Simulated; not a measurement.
**BeS+ (doublet): wave-function methods side by side at distance S1–Be2 = 1.450 Å, cc-pVDZ**

Aim: climb from Hartree-Fock through coupled cluster and multireference methods for BeS+ (doublet) at one geometry and basis, and see what each rung misses.

Computed with an electronic-structure code, Gaussian basis. Level: cc-pVDZ, core rule «outside noble gas», up to 6 orbitals frozen.

The runs, in order: UHF; CCSD(T) on ROHF; CCSD(T) on UHF; BCCD(T) on ROHF; CISD; CCSDT(Q) on ROHF; CCSDT(Q) on UHF; CASSCF and MRCISD+Q, 3 electrons in 3 orbitals; CASSCF and NEVPT2, 3 electrons in 3 orbitals; Full CI.

39 further runs of the same task are left out: 22 for a known fault of the program, 12 that didn't finish, 5 set aside as unsound or not needed.

## (1) What is computed

The geometry derives from a PBE0/def2-TZVP stationary point (not a proven minimum). One bond is set to the value named and the two fragments are kept rigid.

2 atoms, charge 1, spin multiplicity 2.

Atoms are counted from 1 here; the program's logs count them from 0.

Bond lengths: S1–Be2 1.450 Å.

Geometry (Å):

```xyz
2
BeS
S     0.0000    0.0000    0.0000
Be    0.0000    0.0000    1.4500
```

In the tables R marks a restricted open-shell determinant and U an unrestricted one; 'pair' is the active space of 3 electrons in 3 orbitals; energies count from the table's Hartree-Fock row.

## (2) UHF

File in.yaml:

```yaml
crystal:
  periodic: [false, false, false]
  atoms:
    - {symbol: S, position_ang: [0.000000, 0.000000, 0.000000]}
    - {symbol: Be, position_ang: [0.000000, 0.000000, 1.450000]}
basis:
  gaussian: {orbitals: cc-pVDZ}
total_charge: 1
magnetization: {spin_polarized: true, initial_magnetization: 1}
hamiltonian: {xc: hf}
output: {orbitals: {seedname: orbitals}}
```

The run is started by

```bash
$ dft run in.yaml --threads 1 --pin off --events-out ev --progress --plain --max-ram 2393MiB
```

Output:

```text
Functional definition: HF
  name "HF"
  cite "Fock, Z. Phys. 61, 126 (1930) doi:10.1007/BF01340294"
  parent pbe
  exchange = exact_x
  correlation = 0
322 factors; integrals over basis functions are off by at most 1.1e-3 eV
mean field evaluation 1: about -11202.1053 eV, gradient 1.5e1 eV
mean field evaluation 2: about -11202.2172 eV, gradient 1.5e1 eV
mean field evaluation 4: about -11203.8165 eV, gradient 1.3e0 eV
mean field evaluation 8: about -11203.8593 eV, gradient 2.0e-4 eV
mean field evaluation 16: about -11201.6020 eV, gradient 1.0e1 eV
mean field evaluation 32: about -11202.8014 eV, gradient 6.2e-1 eV
mean field -11203.85932902 eV, -411.7342360928 hartree, gradient 2.8e-5 eV, S^2 0.756698; 0 other end points of the search recorded, 0 dependent functions left out
reference -11203.85932902 eV, -411.7342360928 hartree; 10, 9 occupied and 22, 23 virtual orbitals, 322 factors
Total energy: -11203.85932902 eV, -411.7342360928 hartree
```

Run time: 0.24 s. Hardware: 1 thread of Arm Neoverse V2, shared host.

From the report: ⟨S²⟩ of the determinant 0.757 (pure doublet: 0.75).

## (3) CCSD(T) on ROHF

File in.yaml:

```yaml
crystal:
  periodic: [false, false, false]
  atoms:
    - {symbol: S, position_ang: [0.000000, 0.000000, 0.000000]}
    - {symbol: Be, position_ang: [0.000000, 0.000000, 1.450000]}
basis:
  gaussian: {orbitals: cc-pVDZ}
total_charge: 1
magnetization: {spin_polarized: false, initial_magnetization: 1}
correlation: {method: ccsd_t, electrons: outside_noble_gas}
output: {forces: true}
```

Same command.

Output, cut to the lines that bear on the results:

```text
Functional definition: HF
  name "HF"
  cite "Fock, Z. Phys. 61, 126 (1930) doi:10.1007/BF01340294"
  parent pbe
[...]
322 factors; integrals over basis functions are off by at most 1.1e-3 eV
[...]
mean field -11203.76942871 eV, -411.7309323173 hartree, gradient 7.1e-6 eV, S^2 0.750000; 5 other end points of the search recorded, 0 dependent functions left out
[...]
determinant -11203.76942871 eV, -411.7309323173 hartree, with singles and doubles -11207.55005023 eV, -411.8698675955 hartree
determinant -11202.61502039 eV, -411.6885085943 hartree, with singles and doubles -11206.56518904 eV, -411.8336746145 hartree
6 core orbitals not correlated: weight in the atoms' cores, before any rotation towards them, 1.000 or more for the frozen orbitals, at most 0.000 for the correlated occupied ones
reference -11203.76942871 eV, -411.7309323173 hartree; 4, 3 occupied and 22, 23 virtual orbitals, 322 factors
second order -3.20551405 eV of doubles, -0.05940367 eV of singles
cycle   1  -3.78031760 eV  change   -5.8e-2 eV  update   1.6e-2
[...]
cycle  12  -3.78932958 eV  change   -8.3e-8 eV  update   5.5e-7
perturbative correction -0.09408244 eV, -0.0034574660 hartree
[...]
Total energy: -11207.65284073 eV, -411.8736450769 hartree
Atom 0 at     0.000000     0.000000     0.000000 Å, force    -0.000000    -0.000000   -20.804972 eV/Å
Atom 1 at     0.000000     0.000000     1.450000 Å, force    -0.000000     0.000000    20.804972 eV/Å
Dipole moment:     0.000000     0.000000     1.204168 e Å
```

Run time: 1.1 s. Hardware: 1 thread of Arm Neoverse V2, shared host.

From the report: correlation -3.8834 eV; T1 0.017; largest double amplitude 0.05.

## (4) CCSD(T) on UHF

Edit in.yaml of step 3 so:

```diff
@@ -8,3 +8,3 @@
 total_charge: 1
-magnetization: {spin_polarized: false, initial_magnetization: 1}
+magnetization: {spin_polarized: true, initial_magnetization: 1}
 correlation: {method: ccsd_t, electrons: outside_noble_gas}
```

Launched as before.

Output, cut to the lines that bear on the results:

```text
Functional definition: HF
  name "HF"
  cite "Fock, Z. Phys. 61, 126 (1930) doi:10.1007/BF01340294"
  parent pbe
[...]
322 factors; integrals over basis functions are off by at most 1.1e-3 eV
[...]
mean field -11203.85932902 eV, -411.7342360928 hartree, gradient 2.3e-6 eV, S^2 0.756698; 8 other end points of the search recorded, 0 dependent functions left out
determinant -11203.85932902 eV, -411.7342360928 hartree, with singles and doubles -11207.55334273 eV, -411.8699885928 hartree
determinant -11202.73180599 eV, -411.6928003857 hartree, with singles and doubles -11206.56963818 eV, -411.8338381175 hartree
determinant -11200.75087858 eV, -411.6200026462 hartree, with singles and doubles -11203.80300950 eV, -411.7321663887 hartree
6 core orbitals not correlated: weight in the atoms' cores, before any rotation towards them, 1.000 or more for the frozen orbitals, at most 0.000 for the correlated occupied ones
reference -11203.85932902 eV, -411.7342360928 hartree; 4, 3 occupied and 22, 23 virtual orbitals, 322 factors
second order -3.16060055 eV of doubles, -0.00000000 eV of singles
cycle   1  -3.69404229 eV  change   -6.3e-2 eV  update   1.4e-2
[...]
cycle  12  -3.70199269 eV  change    1.7e-7 eV  update   2.8e-7
perturbative correction -0.09176003 eV, -0.0033721189 hartree
[...]
Total energy: -11207.65308174 eV, -411.8736539338 hartree
Atom 0 at     0.000000     0.000000     0.000000 Å, force     0.000000    -0.000000   -20.804404 eV/Å
Atom 1 at     0.000000     0.000000     1.450000 Å, force    -0.000000     0.000000    20.804404 eV/Å
Dipole moment:     0.000000    -0.000000     1.204241 e Å
```

Wall time 1.4 s (1 thread of Arm Neoverse V2, shared host).

From the report: ⟨S²⟩ of the determinant 0.757 (pure doublet: 0.75); correlation -3.7938 eV; T1 0.013; largest double amplitude 0.05.

## (5) BCCD(T) on ROHF

File in.yaml:

```yaml
crystal:
  periodic: [false, false, false]
  atoms:
    - {symbol: S, position_ang: [0.000000, 0.000000, 0.000000]}
    - {symbol: Be, position_ang: [0.000000, 0.000000, 1.450000]}
basis:
  gaussian: {orbitals: cc-pVDZ}
total_charge: 1
magnetization: {spin_polarized: false, initial_magnetization: 1}
correlation: {method: bccd_t, electrons: outside_noble_gas}
```

Same command.

Output, cut to the lines that bear on the results:

```text
Functional definition: HF
  name "HF"
  cite "Fock, Z. Phys. 61, 126 (1930) doi:10.1007/BF01340294"
  parent pbe
[...]
322 factors; integrals over basis functions are off by at most 1.1e-3 eV
[...]
mean field -11203.76942871 eV, -411.7309323173 hartree, gradient 7.1e-6 eV, S^2 0.750000; 5 other end points of the search recorded, 0 dependent functions left out
[...]
determinant -11203.76942871 eV, -411.7309323173 hartree, with singles and doubles -11207.55005023 eV, -411.8698675955 hartree
determinant -11202.61502039 eV, -411.6885085943 hartree, with singles and doubles -11206.56518904 eV, -411.8336746145 hartree
6 core orbitals not correlated: weight in the atoms' cores, before any rotation towards them, 1.000 or more for the frozen orbitals, at most 0.000 for the correlated occupied ones
reference -11203.76942871 eV, -411.7309323173 hartree; 4, 3 occupied and 22, 23 virtual orbitals, 322 factors
second order -3.20551405 eV of doubles, -0.05940367 eV of singles
cycle   1  -3.78207539 eV  change   -6.0e-2 eV  update   1.5e-2
[...]
cycle   9  -3.78766571 eV  change    1.0e-7 eV  update   7.3e-6
perturbative correction -0.09541113 eV, -0.0035062944 hartree
Total energy: -11207.65250555 eV, -411.8736327592 hartree
```

It took 0.81 s on 1 thread of Arm Neoverse V2, shared host.

From the report: correlation -3.8831 eV; largest double amplitude 0.05.

## (6) CISD

Edit in.yaml of step 5 so:

```diff
@@ -9,2 +9,2 @@
 magnetization: {spin_polarized: false, initial_magnetization: 1}
-correlation: {method: bccd_t, electrons: outside_noble_gas}
+correlation: {active_space: {ras: {orbitals: [3, 1, 22], electrons: 7, max_holes: 2, max_particles: 2}, fixed_orbitals: true}}
```

Same command.

Output:

```text
Functional definition: HF
  name "HF"
  cite "Fock, Z. Phys. 61, 126 (1930) doi:10.1007/BF01340294"
  parent pbe
  exchange = exact_x
  correlation = 0
322 factors; integrals over basis functions are off by at most 1.1e-3 eV
mean field evaluation 1: about -11202.1535 eV, gradient 1.9e1 eV
mean field evaluation 2: about -11202.2641 eV, gradient 1.9e1 eV
mean field evaluation 4: about -11203.7263 eV, gradient 1.7e0 eV
mean field evaluation 8: about -11203.7694 eV, gradient 6.8e-2 eV
mean field evaluation 16: about -11203.7757 eV, gradient 7.2e-2 eV
mean field evaluation 32: about -11203.7667 eV, gradient 5.0e-1 eV
mean field -11203.76942871 eV, -411.7309323173 hartree, gradient 7.1e-6 eV, S^2 0.750000; 4 other end points of the search recorded, 0 dependent functions left out
reference -11203.76942871 eV, -411.7309323173 hartree; 10, 9 occupied and 22, 23 virtual orbitals, 322 factors
state -11207.41313135 eV, -411.8648359196 hartree
Total energy: -11207.41313135 eV, -411.8648359196 hartree
```

It took 0.69 s on 1 thread of Arm Neoverse V2, shared host.

From the report: 3,204 determinants.

## (7) CCSDT(Q) on ROHF

Edit in.yaml of step 6 so:

```diff
@@ -9,2 +9,2 @@
 magnetization: {spin_polarized: false, initial_magnetization: 1}
-correlation: {active_space: {ras: {orbitals: [3, 1, 22], electrons: 7, max_holes: 2, max_particles: 2}, fixed_orbitals: true}}
+correlation: {method: ccsdt_q, electrons: outside_noble_gas}
```

Launched as before.

Output, cut to the lines that bear on the results:

```text
Functional definition: HF
  name "HF"
  cite "Fock, Z. Phys. 61, 126 (1930) doi:10.1007/BF01340294"
  parent pbe
[...]
578 factors; integrals over basis functions are off by at most 1.3e-7 eV
[...]
mean field -11203.76949137 eV, -411.7309346201 hartree, gradient 6.3e-6 eV, S^2 0.750000; 5 other end points of the search recorded, 0 dependent functions left out
[...]
determinant -11203.76949137 eV, -411.7309346201 hartree, with singles and doubles -11207.55012937 eV, -411.8698705039 hartree
determinant -11202.61508989 eV, -411.6885111483 hartree, with singles and doubles -11206.56526884 eV, -411.8336775472 hartree
6 core orbitals not correlated: weight in the atoms' cores, before any rotation towards them, 1.000 or more for the frozen orbitals, at most 0.000 for the correlated occupied ones
reference -11203.76949137 eV, -411.7309346201 hartree; 4, 3 occupied and 22, 23 virtual orbitals, 578 factors
second order -3.20552902 eV of doubles, -0.05940364 eV of singles
cycle   1  -3.66203527 eV  change   -4.0e-1 eV  update   5.2e-2
[...]
cycle  18  -3.90003013 eV  change   -2.7e-7 eV  update   3.0e-7
perturbative correction -0.00633073 eV, -0.0002326501 hartree
Total energy: -11207.67585224 eV, -411.8744907341 hartree
```

It took 4 s on 1 thread of Arm Neoverse V2, shared host.

From the report: correlation -3.9064 eV; T1 0.018; largest double amplitude 0.05.

(Part 1 of 2 ends here.)
